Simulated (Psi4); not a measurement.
# H2Se (hydrogen selenide): a chain of runs

We compute a geometry optimisation (wB97X-D/6-31G*), then the harmonic vibrations, then a single-point energy (CCSD(T)/cc-pVTZ) of H2Se (hydrogen selenide). 

The results are computed with Psi4 1.11.

**Measured values to compare with.**

NIST CCCBDB quotes, for the gas: dipole moment 0.63 D.

The results are compared with them further down.

### Step 1. The molecule

The species is H2Se (3 atoms), meant as a singlet with charge 0. As SMILES, `[SeH2]`. Geometry: relaxed at PBE0-D4/def2-TZVP. The run starts from this shape.

Bond lengths: Se1–H2 1.467 Å, Se1–H3 1.467 Å. Angles: H2–Se1–H3 91.2°.

### Step 2. A structure relaxation at wB97X-D/6-31G(d) (density fitting with def2-universal-jkfit, Cartesian functions) (run 1)

File h2se.xyz:

```xyz
3
H2Se
Se     0.560660    -0.274700     0.280190
H      0.045430     1.091880     0.143880
H     -0.606090    -0.817190    -0.424060
```

File calc.py:

```python
import psi4

psi4.set_memory('1600 MB')
psi4.set_num_threads(1)
psi4.set_output_file('run.log', False)

with open('h2se.xyz') as f:
    atoms = ''.join(f.readlines()[2:])
geom = psi4.geometry('0 1\n' + atoms + '')

options = {'basis': '6-31G*', 'geom_maxiter': 60, 'df_basis_scf': 'def2-universal-jkfit'}
psi4.set_options(options)

result = psi4.optimize('wb97x-d', molecule=geom)
print(f'total energy {result:.8f} hartree = {result * 27.211386:.5f} eV')
geom.save_xyz_file('final.xyz', False)
```

Started as:

```console
$ python calc.py
```

run.log:

```text
-----------------------------------------

    			 OPTKING 3.0: for geometry optimizations

    			        with contributions from

    			-----------------------------------------

		 -- Optimization Parameters --
	GEOM_MAXITER                   =              60
	ALG_GEOM_MAXITER               =              50
	PRINT                          =               1
	OPT_TYPE                       =             MIN
	STEP_TYPE                      =             RFO
	PROGRAM                        =            PSI4
	STEEPEST_DESCENT_TYPE          =         OVERLAP
	CONJUGATE_GRADIENT_TYPE        =        FLETCHER
	OPT_COORDINATES                =        INTERNAL
	RFO_FOLLOW_ROOT                =           False
	RFO_ROOT                       =               0
	ACCEPT_SYMMETRY_BREAKING       =           False
	DYNAMIC_LVL                    =               0
	DYNAMIC_LVL_MAX                =               0
	IRC_STEP_SIZE                  =             0.2
	IRC_DIRECTION                  =         FORWARD
	IRC_POINTS                     =              20
	IRC_MODE                       =          NORMAL
	IRC_CONVERGENCE                =            -0.7
	INTRAFRAG_STEP_LIMIT           =             0.5
	INTRAFRAG_STEP_LIMIT_MIN       =           0.001
	INTRAFRAG_STEP_LIMIT_MAX       =             1.0
	INTERFRAG_STEP_LIMIT           =             0.5
	INTERFRAG_STEP_LIMIT_MIN       =           0.001
	INTERFRAG_STEP_LIMIT_MAX       =             1.0
	ENSURE_BT_CONVERGENCE          =           False
	SIMPLE_STEP_SCALING            =           False
	CONSECUTIVE_BACKSTEPS          =               0
	RFO_NORMALIZATION_MAX          =             100
	RSRFO_ALPHA_MAX                =     100000000.0
	PRINT_TRAJECTORY_XYZ_FILE      =           False
	WRITE_TRAJECTORY               =           False
	FROZEN_DISTANCE                =
	FROZEN_BEND                    =
gradient() will perform analytic gradient computation.

   => Loading Basis Set <=

    Name: 6-31G*
    Role: ORBITAL
    Keyword: BASIS

   => WB97X-D: Empirical Dispersion <=

    Chai and Head-Gordon Dispersion Correction

        s6 =       1.000000

         ---------------------------------------------------------
                                   SCF
                              RKS Reference
                        1 Threads,   1525 MiB Core
         ---------------------------------------------------------

  ==> Geometry <==

    Molecular point group: cs
    Full point group: Cs

    Geometry (in Angstrom), charge = 0, multiplicity = 1:

       Center              X                  Y                   Z               Mass
    ------------   -----------------  -----------------  -----------------  -----------------
         SE           0.023109149201    -0.010182711154     0.000000000000    79.916521800000
         H           -0.493733014094     1.362572709028     0.000000000000     1.007825032230
         H           -1.338730724004    -0.555124161998     0.000000000000     1.007825032230

  Running in cs symmetry.

  Rotational constants: A =      8.13749  B =      7.61764  C =      3.93449 [cm^-1]
  Rotational constants: A = 243955.71503  B = 228371.03284  C = 117953.13066 [MHz]
  Nuclear repulsion =   24.784445210941989

  Charge       = 0
  Multiplicity = 1
  Electrons    = 36
  Nalpha       = 18
  Nbeta        = 18

  ==> Algorithm <==

  SCF Algorithm Type is DF.
  DIIS enabled.
  MOM disabled.
  Fractional occupation disabled.
  Guess Type is SAD.
  Energy threshold   = 1.00e-08
  Density threshold  = 1.00e-08
  Integral threshold = 1.00e-12

  ==> Primary Basis <==

  Basis Set: 6-31G*
    Blend: 6-31G*
    Number of shells: 16
    Number of basis functions: 39
    Number of Cartesian functions: 39
    Spherical Harmonics?: false
    Max angular momentum: 2

  ==> DFT Potential <==

   => LibXC <=

    Version 7.1.2

   => Composite Functional: WB97X-D <=

    wB97X-D Hyb-GGA Exchange-Correlation Functional

    Deriv               =              1
    GGA                 =           TRUE
    Meta                =          FALSE

    Exchange Hybrid     =           TRUE
    MP2 Hybrid          =          FALSE

   => Exchange-Correlation Functionals <=

    1.0000   wB97X-D range-separated functional

   => Exact (HF) Exchange <=

    0.7780            HF,LR [omega = 0.2000]
    0.2220               HF

   => LibXC Density Thresholds  <==

    XC_HYB_GGA_XC_WB97X_D:  1.00E-14

   => Molecular Quadrature <=

    Radial Scheme          =       TREUTLER
    Pruning Scheme         =           NONE
    Nuclear Scheme         =       TREUTLER

    Blocking Scheme        =         OCTREE
    BS radius alpha        =              1
    Pruning alpha          =              1
    Radial Points          =             75
    Spherical Points       =            302
    Total Points           =          65059
    Total Blocks           =            552
    Max Points             =            256
    Max Functions          =             39
    Weights Tolerance      =       1.00E-15

   => Loading Basis Set <=

    Name: DEF2-UNIVERSAL-JKFIT
 :09:14:25,56 INFO     [psi4.driver.driver:647] Return gradient(): -2402.5161731013177
INFO     [psi4.driver.driver:648] [[-0.00370154  0.00162932  0.00000000]
 [ 0.00089242 -0.00212343  0.00000000]
 [ 0.00217133  0.00077512  0.00000000]]
INFO     [psi4.optking.molsys:949] Projected (PHP) Hessian matrix
	   0.184089   0.000000   0.000000
	   0.000000   0.184091   0.000000
	   0.000000   0.000000   0.160000

[... 43 lines left out ...]
INFO     [psi4.optking.convcheck:76] Performing convergence check.
[... 3 lines left out ...]
	Measures of convergence in internal coordinates in au.
[... 6 lines left out ...]
	  Convergence Criteria     1.00e-06 *    3.00e-04 *             o    1.20e-03 *             o~
[... 16 lines left out ...]
	Current energy:     -2402.5161926987
[... 27 lines left out ...]
	Measures of convergence in internal coordinates in au.
[... 6 lines left out ...]
	  Convergence Criteria     1.00e-06 *    3.00e-04 *             o    1.20e-03 *             o
[... 41 lines left out ...]
	                                 ==> Convergence Check <==
[... 6 lines left out ...]
	   Step    Total Energy     Delta E     Max Force     RMS Force      Max Disp      RMS Disp
[... 6 lines left out ...]
	                      ===> Final Convergence Report <===
[... 20 lines left out ...]
	 Step         Total Energy             Delta E       MAX Force       RMS Force        MAX Disp        RMS Disp   ~
[... 35 lines left out ...]
   @DF-RKS iter   0: -2402.51204779392037   -2.40251e+03   6.96140e-04
[... 1 line left out ...]
   @DF-RKS iter   2: -2402.51619226652019   -3.29548e-06   2.65577e-05 DIIS
[... 1 line left out ...]
   @DF-RKS iter   4: -2402.51619269731236   -8.57608e-09   2.09674e-06 DIIS
[... 1 line left out ...]
   @DF-RKS iter   6: -2402.51619269873572   -1.31877e-10   8.10801e-08 DIIS
[... 1 line left out ...]
  Energy and wave function converged.
[... 34 lines left out ...]
  @DF-RKS Final Energy: -2402.51619269874936
[... 4 lines left out ...]
    One-Electron Energy =               -3393.0306496534572034
[... 1 line left out ...]
    DFT Exchange-Correlation Energy =     -65.6844418893985420
[... 1 line left out ...]
    VV10 Nonlocal Energy =                  0.0000000000000000
[... 15 lines left out ...]
 Dipole X            :          1.6233150           -1.9920710           -0.3687560
[... 1 line left out ...]
 Dipole Z            :          0.0000000            0.0000000            0.0000000
[... 142 lines left out ...]
	                                 ==> Convergence Check <==
[... 6 lines left out ...]
	   Step    Total Energy     Delta E     Max Force     RMS Force      Max Disp      RMS Disp
[... 134 lines left out ...]
    Weights Tolerance      =       1.00E-15
[... 66 lines left out ...]
   @DF-RKS iter   0: -2402.51698693452454   -2.40252e+03   1.36287e-04
[... 1 line left out ...]
   @DF-RKS iter   2: -2402.51619466737202   -9.94082e-08   4.40632e-06 DIIS
[... 1 line left out ...]
   @DF-RKS iter   4: -2402.51619467922092   -2.41926e-10   2.22370e-07 DIIS
[... 1 line left out ...]
   @DF-RKS iter   6: -2402.51619467925002   -2.72848e-12   1.47072e-08 DIIS
[... 1 line left out ...]
  Energy and wave function converged.
[... 34 lines left out ...]
  @DF-RKS Final Energy: -2402.51619467925229
[... 1 line left out ...]
   => Energetics <=

    Nuclear Repulsion Energy =             24.6892610525771907
    One-Electron Energy =               -3393.0782191297093959
    Two-Electron Energy =                1031.5579289324298315
    DFT Exchange-Correlation Energy =     -65.6850155826854376
    Empirical Dispersion Energy =          -0.0001499518639390
    VV10 Nonlocal Energy =                  0.0000000000000000
    Total Energy =                      -2402.5161946792518393

Computation Completed

Properties will be evaluated at   0.000000,   0.000000,   0.000000 [a0]

Properties computed using the SCF density matrix

 Multipole Moments:

 ------------------------------------------------------------------------------------
     Multipole            Electronic (a.u.)      Nuclear  (a.u.)        Total (a.u.)
 ------------------------------------------------------------------------------------

 L = 1.  Multiply by 2.5417464519 to convert [e a0] to [Debye]
 Dipole X            :          1.6215826           -1.9908279           -0.3692453
 Dipole Y            :         -0.7145220            0.8772235            0.1627014
 Dipole Z            :          0.0000000            0.0000000            0.0000000
 Magnitude           :                                                    0.4035019

 ------------------------------------------------------------------------------------

	total time  =          4 seconds =       0.07 minutes

         ------------------------------------------------------------
                                   SCF GRAD
         ------------------------------------------------------------

  ==> Geometry <==

    Molecular point group: cs
    Full point group: Cs

    Geometry (in Angstrom), charge = 0, multiplicity = 1:

       Center              X                  Y                   Z               Mass
    ------------   -----------------  -----------------  -----------------  -----------------
         SE           0.023258126266    -0.010248286445     0.000000000000    79.916521800000
         H           -0.499042092324     1.366526715298     0.000000000000     1.007825032230
         H           -1.345234935268    -0.553878308167     0.000000000000     1.007825032230

  Nuclear repulsion =   24.689261052577191

  ==> Basis Set <==

  Basis Set: 6-31G*
    Blend: 6-31G*
    Number of shells: 16
    Number of basis functions: 39
    Number of Cartesian functions: 39
    Spherical Harmonics?: false
    Max angular momentum: 2

  ==> DFJKGrad: Density-Fitted SCF Gradients <==

    Gradient:                    1
    J tasked:                  Yes
    K tasked:                  Yes
    wK tasked:                 Yes
    Omega:               2.000E-01
    Integrals threads:           1
    Memory [MiB]:             1144
    Schwarz Cutoff:          1E-12
    Fitting Condition:       1E-10

   => Auxiliary Basis Set <=

  Basis Set: DEF2-UNIVERSAL-JKFIT
    Blend: DEF2-UNIVERSAL-JKFIT
    Number of shells: 72
    Number of basis functions: 411
    Number of Cartesian functions: 411
    Spherical Harmonics?: false
    Max angular momentum: 5

  ==> DFT Potential <==

   => LibXC <=

    Version 7.1.2

   => Composite Functional: WB97X-D <=

    wB97X-D Hyb-GGA Exchange-Correlation Functional

    Deriv               =              1
    GGA                 =           TRUE
    Meta                =          FALSE

    Exchange Hybrid     =           TRUE
    MP2 Hybrid          =          FALSE

   => Exchange-Correlation Functionals <=

    1.0000   wB97X-D range-separated functional

   => Exact (HF) Exchange <=

    0.7780            HF,LR [omega = 0.2000]
    0.2220               HF

   => LibXC Density Thresholds  <==

    XC_HYB_GGA_XC_WB97X_D:  1.00E-14

   => Molecular Quadrature <=

    Radial Scheme          =       TREUTLER
    Pruning Scheme         =           NONE
    Nuclear Scheme         =       TREUTLER

    Blocking Scheme        =         OCTREE
    BS radius alpha        =              1
    Pruning alpha          =              1
    Radial Points          =             75
    Spherical Points       =            302
    Total Points           =          65057
    Total Blocks           =            553
    Max Points             =            256
    Max Functions          =             39
    Weights Tolerance      =       1.00E-15

  -Total Gradient:
     Atom            X                  Y                   Z
    ------   -----------------  -----------------  -----------------
       1       -0.000193459177     0.000085252843     0.000000000000
       2       -0.000225255389     0.000093332635     0.000000000000
       3       -0.000220868912     0.000103235628     0.000000000000

	total time  =          2 seconds =       0.03 minutes

    			-----------------------------------------

    			 OPTKING 3.0: for geometry optimizations

    			        with contributions from

    			-----------------------------------------

	                            ===> Fragment 1 <==

	 Z (Atomic Numbers)          Masses                          Geom
	      34.000000            79.916522          0.04395149 -0.01936645  0.00000000
	       1.000000             1.007825         -0.94305288  2.58236124  0.00000000
	       1.000000             1.007825         -2.54212560 -1.04667831  0.00000000

	 - Coordinate -           - BOHR/RAD -       - ANG/DEG -
	 R(1,2)           =         2.782654           1.472517
	 R(1,3)           =         2.782654           1.472517
	 B(2,1,3)         =         1.586335          90.890320

	        --- Internal Coordinate Step in ANG or DEG, aJ/ANG or AJ/DEG ---
	-------------------------------------------------------------------------------
	           Coordinate      Previous         Force          Change          New
	           ----------      --------        ------          ------        ------
	               R(1,2)       1.47252       -0.00003       -0.00001       1.47251
	               R(1,3)       1.47252       -0.00003       -0.00001       1.47251
	             B(2,1,3)      90.89032        0.00000        0.01131      90.90163
	-------------------------------------------------------------------------------

	                                 ==> Convergence Check <==

	Measures of convergence in internal coordinates in au.

	Criteria marked as inactive (o), active & met (*), and active & unmet ( ).

	----------------------------------------------------------------------------------------------
	   Step    Total Energy     Delta E     Max Force     RMS Force      Max Disp      RMS Disp
	----------------------------------------------------------------------------------------------
	  Convergence Criteria     1.00e-06 *    3.00e-04 *             o    1.20e-03 *             o
	----------------------------------------------------------------------------------------------
	     3   -2402.51619468   -1.98e-06      3.20e-05 *    1.87e-05 o    1.97e-04 *    1.15e-04 o  ~
	----------------------------------------------------------------------------------------------

Next Geometry in Ang
	Fragment 1 (Ang)

	   Se   0.0231905772  -0.0102185229   0.0000000000
	    H  -0.4989701334   1.3665984926   0.0000000000
	    H  -1.3452393451  -0.5539798489   0.0000000000

    Final optimized geometry and variables:
    Molecular point group: cs
    Full point group: Cs

    Geometry (in Angstrom), charge = 0, multiplicity = 1:

    SE           0.023258126266    -0.010248286445     0.000000000000
    H           -0.499042092324     1.366526715298     0.000000000000
    H           -1.345234935268    -0.553878308167     0.000000000000
```

Standard output:

```text
Optimizer: Optimization complete!
total energy -2402.51619468 hartree = -65375.79554 eV
```

Wall time 28 s (1 thread of AMD EPYC, shared host); peak memory 0.31 GiB.

Step by step:

| step | energy from the first frame kept (eV) | largest force (eV/Å) |
| --- | --- | --- |
| 0 | 0.0000 | 0.2080 |
| 1 | -0.0005 | 0.0403 |
| 2 | -0.0006 | 0.0125 |

After the run. Bond lengths: Se1–H2 1.473 Å, Se1–H3 1.473 Å. Angles: H2–Se1–H3 90.9°.

[end of part 1 of 2]
